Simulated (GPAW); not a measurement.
GaPPt5, 7 atoms in the cell. Symmetry: P4/mmm, No. 123, tetragonal system. The conventional cell has a = 3.918 Å, b = 3.918 Å, c = 6.885 Å, α = 90.00°, β = 90.00°, γ = 90.00°. Pt (site symmetry 4/mmm) is surrounded by 4 Ga at 2.77 Å and 8 Pt at 2.80 Å. Pt (site symmetry 2mm) has 2 P at 2.43 Å and 6 Pt at 2.77 to 2.80 Å and 2 Ga at 2.80 Å as nearest neighbours. Ga (site symmetry 4/mmm) is surrounded by 12 Pt at 2.77 to 2.80 Å. P (site symmetry 4/mmm) has 8 Pt at 2.43 Å as nearest neighbours. The cell comes from a database or a generator and needn't be the stable form of this composition.

* Program: GPAW 26.7.0
* Task: band structure
* Functional: LDA
* Potentials or basis: the program's PAW data sets (release 1.2.1) made for this functional, other valence
* Cutoff: 600 eV
* Basis: pw
* k mesh: 4 × 4 × 3
* Occupations: fermi-dirac, width 0.05 eV
* Spin: no spin polarisation
* Maxiter: 150
* Band path: GXMGZRAZ,XR,MA
* Band points: 60
* Data set: Pt 10

Potentials or basis: the program's PAW data sets (release 1.2.1) made for this functional, other valence, pw.

Command:

```console
$ OMP_NUM_THREADS=1 python run.py
```

Hardware: 1 thread of Arm Neoverse V2 (shared host).

Question: Estimate the wall time of this run.

Answer: Run time: 4.4 min on 1 thread of Arm Neoverse V2, on a shared host, peak memory 0.61 GiB. Counts: scf iterations 23, plane waves 3546, bands 59, k points 12.
